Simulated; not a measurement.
# CH₄Cl₂FMoNO: one molecule under many settings, part 2 of 2

Gaussian basis; the settings change from run to run. Earlier steps stand in the parts before.

**6. revPBE/def2-SVPD**

This run has atoms shaken by 0.08 Å, D3(BJ) with three-body dispersion, relativity set to scalar, the search for lower states set to light.

File in.yaml:

```yaml
crystal:
  periodic: [false, false, false]
  atoms:
    - {symbol: C, position_ang: [0.838433, -1.572881, -0.367513]}
    - {symbol: N, position_ang: [0.084964, -0.519227, -0.254569]}
    - {symbol: Mo, position_ang: [-0.389797, 1.015763, -0.004821]}
    - {symbol: O, position_ang: [-1.680778, 0.683641, 1.275404]}
    - {symbol: F, position_ang: [-0.986109, 1.398135, -1.761324]}
    - {symbol: Cl, position_ang: [-0.761420, 3.513736, 0.292667]}
    - {symbol: Cl, position_ang: [1.527185, 1.470384, 0.953671]}
    - {symbol: H, position_ang: [0.985284, -1.843555, -1.345079]}
    - {symbol: H, position_ang: [1.918021, -1.338191, 0.041933]}
    - {symbol: H, position_ang: [0.568434, -2.612363, 0.039249]}
    - {symbol: H, position_ang: [-2.143055, -0.139742, 1.254154]}
basis:
  gaussian: {orbitals: def2-SVPD}
hamiltonian: {xc: {name: revPBE}, dispersion: d3bjatm, pseudopotentials: {relativity: scalar}}
scf: {lower_state_search: light}
output: {forces: true}
```

Run with:

```sh
> dft run in.yaml --threads 2 --pin off --events-out ev --progress --plain --max-ram 31744MiB --backend cpu
```

Output, shortened:

```text
Functional definition: revPBE
  name "revPBE"
  cite "Zhang & Yang, Phys. Rev. Lett. 80, 890 (1998) doi:10.1103/PhysRevLett.80.890"
  cite "Perdew, Burke & Ernzerhof, Phys. Rev. Lett. 77, 3865 (1996) doi:10.1103/PhysRevLett.77.3865"
[...]
1828 factors; their error is unknown
[...]
mean field -34315.75693606 eV, -1261.0808073447 hartree, gradient 2.1e-5 eV, S^2 0.000000; 0 other end points of the search recorded, 0 dependent functions left out
[...]
reference -34315.75700852 eV, -1261.0808100076 hartree; 41, 41 occupied and 165, 165 virtual orbitals, 1828 factors
Total energy: -34316.61084494 eV, -1261.1121879174 hartree
Relativity: scalar
Atom 0 at     0.838433    -1.572881    -0.367513 Å, force     4.337654    -4.349602     2.507737 eV/Å
Atom 1 at     0.084964    -0.519227    -0.254569 Å, force    -0.815365    -2.569321    -0.428889 eV/Å
Atom 2 at    -0.389797     1.015763    -0.004821 Å, force    -3.938683     7.321036    -0.046258 eV/Å
Atom 3 at    -1.680778     0.683641     1.275404 Å, force    -0.114378     1.486894     0.270097 eV/Å
Atom 4 at    -0.986109     1.398135    -1.761324 Å, force     0.227306    -0.352488     0.183239 eV/Å
Atom 5 at    -0.761420     3.513736     0.292667 Å, force     0.046228    -0.469050    -0.042596 eV/Å
Atom 6 at     1.527185     1.470384     0.953671 Å, force     2.032860     0.175215     0.803807 eV/Å
Atom 7 at     0.985284    -1.843555    -1.345079 Å, force     0.622653    -0.579914    -3.609291 eV/Å
Atom 8 at     1.918021    -1.338191     0.041933 Å, force    -1.331412    -0.263412    -0.318985 eV/Å
Atom 9 at     0.568434    -2.612363     0.039249 Å, force    -0.428479     1.217005     0.459457 eV/Å
Atom 10 at    -2.143055    -0.139742     1.254154 Å, force    -0.638384    -1.616363     0.221682 eV/Å
Dipole moment:     0.234968    -1.774447     0.007579 e Å
```

It took 5.5 s on 2 threads of AMD EPYC 7R13, shared host; peak memory 0.37 GiB.

Largest force 8.313 eV/Å, dipole 8.60 D.

**7. r2SCANh/ANO-RCC-VTZP**

Set apart from the defaults: charge -1, multiplicity 2, a grid of angular degree 47, the search for lower states set to light.

File in.yaml:

```yaml
crystal:
  periodic: [false, false, false]
  atoms:
    - {symbol: C, position_ang: [0.945720, -1.619425, -0.443335]}
    - {symbol: N, position_ang: [0.092209, -0.515897, -0.276121]}
    - {symbol: Mo, position_ang: [-0.477541, 1.075080, 0.012934]}
    - {symbol: O, position_ang: [-1.840720, 0.709121, 1.196823]}
    - {symbol: F, position_ang: [-0.976283, 1.386263, -1.732683]}
    - {symbol: Cl, position_ang: [-0.770015, 3.393857, 0.323012]}
    - {symbol: Cl, position_ang: [1.575979, 1.446896, 0.979161]}
    - {symbol: H, position_ang: [1.086567, -1.836188, -1.507046]}
    - {symbol: H, position_ang: [1.917634, -1.379344, 0.007657]}
    - {symbol: H, position_ang: [0.531695, -2.504686, 0.050095]}
    - {symbol: H, position_ang: [-2.020047, -0.212577, 1.410203]}
basis:
  gaussian: {orbitals: ANO-RCC-VTZP, final_grid: {core_spheres: 20, valence_spheres: 16, degree: 47}}
total_charge: -1
magnetization: {spin_polarized: true, initial_magnetization: 1}
hamiltonian: {xc: {name: r2SCANh}}
scf: {lower_state_search: light}
output: {forces: true}
```

Run with:

```sh
> dft run in.yaml --threads 2 --pin off --events-out ev --progress --plain --max-ram 31744MiB --backend cuda --devices 0, --max-vram 18GiB
```

Output, shortened:

```text
Functional definition: r2SCANh
  name "r2SCANh"
  cite "Bursch, Neugebauer, Ehlert & Grimme, J. Chem. Phys. 156, 134105 (2022) doi:10.1063/5.0086040"
  cite "Furness, Kaplan, Ning, Perdew & Sun, J. Phys. Chem. Lett. 11, 8208 (2020) doi:10.1021/acs.jpclett.0c02405"
  cite "Furness, Kaplan, Ning, Perdew & Sun, J. Phys. Chem. Lett. 11, 9248 (2020) doi:10.1021/acs.jpclett.0c03077"
  parent r2scan
[...]
2436 factors; their error is unknown
[...]
mean field -142651.67851162 eV, -5242.3524925216 hartree, gradient 4.0e-6 eV, S^2 0.756532; 8 other end points of the search recorded, 0 dependent functions left out
[...]
reference -142651.67855066 eV, -5242.3524939562 hartree; 56, 55 occupied and 256, 257 virtual orbitals, 2436 factors
Total energy: -142651.67855066 eV, -5242.3524939562 hartree
Relativity: scalar
Atom 0 at     0.945720    -1.619425    -0.443335 Å, force    -0.268322     0.307622     0.078805 eV/Å
Atom 1 at     0.092209    -0.515897    -0.276121 Å, force     0.944437    -2.201490     0.014533 eV/Å
Atom 2 at    -0.477541     1.075080     0.012934 Å, force     0.548725    -0.339985    -0.888752 eV/Å
Atom 3 at    -1.840720     0.709121     1.196823 Å, force    -1.847742     0.042623     2.028202 eV/Å
Atom 4 at    -0.976283     1.386263    -1.732683 Å, force    -0.732703     0.820827    -1.733601 eV/Å
Atom 5 at    -0.770015     3.393857     0.323012 Å, force    -0.432020     1.518544     0.291754 eV/Å
Atom 6 at     1.575979     1.446896     0.979161 Å, force     1.263780     0.212130     0.711163 eV/Å
Atom 7 at     1.086567    -1.836188    -1.507046 Å, force     0.155879    -0.167157    -0.060129 eV/Å
Atom 8 at     1.917634    -1.379344     0.007657 Å, force     0.038278    -0.082740    -0.034332 eV/Å
Atom 9 at     0.531695    -2.504686     0.050095 Å, force     0.155472    -0.239068    -0.003011 eV/Å
Atom 10 at    -2.020047    -0.212577     1.410203 Å, force     0.174218     0.128695    -0.404630 eV/Å
Dipole moment:    -0.001230    -1.228518    -0.050230 e Å
```

Wall time 27 s (1 × H100 (card shared with other runs) with 2 threads of AMD EPYC 7R13, shared host); peak host memory 1.6 GiB.

Largest force 2.744 eV/Å, ⟨S²⟩ 0.757.

**8. wB97X-V/STO-3G**

This run has a point charge of 2.00 e beside it, relativity set to scalar.

in.yaml, as its differences from that of step 7:

```diff
@@ -15,7 +15,3 @@
 basis:
-  gaussian: {orbitals: ANO-RCC-VTZP, final_grid: {core_spheres: 20, valence_spheres: 16, degree: 47}}
-total_charge: -1
-magnetization: {spin_polarized: true, initial_magnetization: 1}
-hamiltonian: {xc: {name: r2SCANh}}
-scf: {lower_state_search: light}
-output: {forces: true}
+  gaussian: {orbitals: STO-3G, point_charges: [{charge: 2.00, position_ang: [6.735, -0.045, -0.744]}]}
+hamiltonian: {xc: {name: wB97X-V}, pseudopotentials: {relativity: scalar}}
```

Run with:

```sh
> dft run in.yaml --threads 2 --pin off --events-out ev --progress --plain --max-ram 31744MiB --backend cpu
```

Output, shortened:

```text
Functional definition: wB97X-V
  name "wB97X-V"
  cite "Mardirossian & Head-Gordon, Phys. Chem. Chem. Phys. 16, 9904 (2014) doi:10.1039/C3CP54374A"
  cite "Becke, J. Chem. Phys. 107, 8554 (1997) doi:10.1063/1.475007"
  cite "Vydrov & Van Voorhis, J. Chem. Phys. 133, 244103 (2010) doi:10.1063/1.3521275"
[...]
      + integral(e_c_pw_opposite_spin*poly(b97_u_opposite, cos0, cos1)) + vv10(b, c)
884 factors; integrals over basis functions are off by at most 3.0e-4 eV
222 factors; integrals over basis functions are off by at most 1.4e-6 eV
[...]
mean field -140648.13846962 eV, -5168.7237540260 hartree, gradient 3.6e-5 eV, S^2 0.000000; 0 other end points of the search recorded, 0 dependent functions left out
reference -140648.13846834 eV, -5168.7237539793 hartree; 55, 55 occupied and 14, 14 virtual orbitals, 884 factors
Total energy: -140648.13846834 eV, -5168.7237539793 hartree
Relativity: scalar
```

Wall time 6.5 s (2 threads of AMD EPYC 7R13, shared host); peak memory 0.35 GiB.

**9. PBE/def2-TZVPP**

Options: finite nuclei, D3(BJ) with three-body dispersion, relativity set to none.

in.yaml, as its differences from that of step 8:

```diff
@@ -15,3 +15,3 @@
 basis:
-  gaussian: {orbitals: STO-3G, point_charges: [{charge: 2.00, position_ang: [6.735, -0.045, -0.744]}]}
-hamiltonian: {xc: {name: wB97X-V}, pseudopotentials: {relativity: scalar}}
+  gaussian: {orbitals: def2-TZVPP, nuclear_model: gaussian}
+hamiltonian: {xc: {name: PBE}, dispersion: d3bjatm, pseudopotentials: {relativity: none}}
```

Run with:

```sh
> dft run in.yaml --threads 2 --pin off --events-out ev --progress --plain --max-ram 31744MiB --backend cuda --devices 0, --max-vram 18GiB
```

Output:

```text
Functional definition: PBE
  name "PBE"
  cite "Perdew, Burke & Ernzerhof, Phys. Rev. Lett. 77, 3865 (1996) doi:10.1103/PhysRevLett.77.3865"
  parent pbe
  parameter kappa = 0.804
  parameter beta = 0.06672455060314922
  exchange = pbe_x(kappa = kappa, mu = beta*pi^2/3)
  correlation = pbe_c(beta = beta)
1765 factors; their error is unknown
mean field evaluation 1: about -34225.5871 eV, gradient 1.1e2 eV
mean field evaluation 2: about -33886.8079 eV, gradient 3.8e2 eV
mean field evaluation 4: about -34237.5347 eV, gradient 8.2e1 eV
mean field evaluation 8: about -34250.0031 eV, gradient 5.0e0 eV
mean field evaluation 16: about -34250.0157 eV, gradient 1.0e-1 eV
mean field -34250.01569143 eV, -1258.6648611655 hartree, gradient 8.0e-5 eV, S^2 0.000000; 0 other end points of the search recorded, 0 dependent functions left out
reference -34250.01576166 eV, -1258.6648637464 hartree; 41, 41 occupied and 279, 279 virtual orbitals, 1765 factors
Total energy: -34250.37632233 eV, -1258.6781141066 hartree
```

Wall time 2.1 s (1 × H100 (card shared with other runs) with 2 threads of AMD EPYC 7R13, shared host); peak host memory 0.85 GiB.

**10. All runs side by side**

```csv
level,charge,multiplicity,geometry,functions,energy (eV),time
B3LYP5/def2-SVP,0,1,relaxed,143,-34241.216,25 s
SVWN5/def2-SVP,0,1,shaken,143,-34107.216,2.1 s
B3LYP5/def2-TZVPP,0,1,relaxed,320,-34259.596,3.9 s
LC-wPBE/STO-3G,1,2,relaxed,69,-139153.342,20 s
revPBE/def2-SVPD,0,1,shaken,206,-34316.611,5.5 s
r2SCANh/ANO-RCC-VTZP,-1,2,relaxed,312,-142651.679,27 s
wB97X-V/STO-3G,0,1,"relaxed, point charge",69,-140648.138,6.5 s
PBE/def2-TZVPP,0,1,relaxed,320,-34250.376,2.1 s
```

**11. What came out**

The summary covers parts 1 to 2.

| quantity | value |
| --- | --- |
| runs | 8 |
| quickest | SVWN5/def2-SVP, 2.1 s |
| slowest | r2SCANh/ANO-RCC-VTZP, 27 s |
| spread of total energies, same state and geometry | 18.4 eV |

r2SCANh/ANO-RCC-VTZP took 13 times as long as SVWN5/def2-SVP. The jobs differ in tasks and options as well as level. The totals spread over 18 eV; they can't be compared across methods or bases. At the PBE0-D4/def2-TZVP geometry and in the same state, runs without warnings or point charges leave forces up to 0.66 eV/Å (B3LYP5/def2-SVP), against 10.5 eV/Å where the atoms were moved.
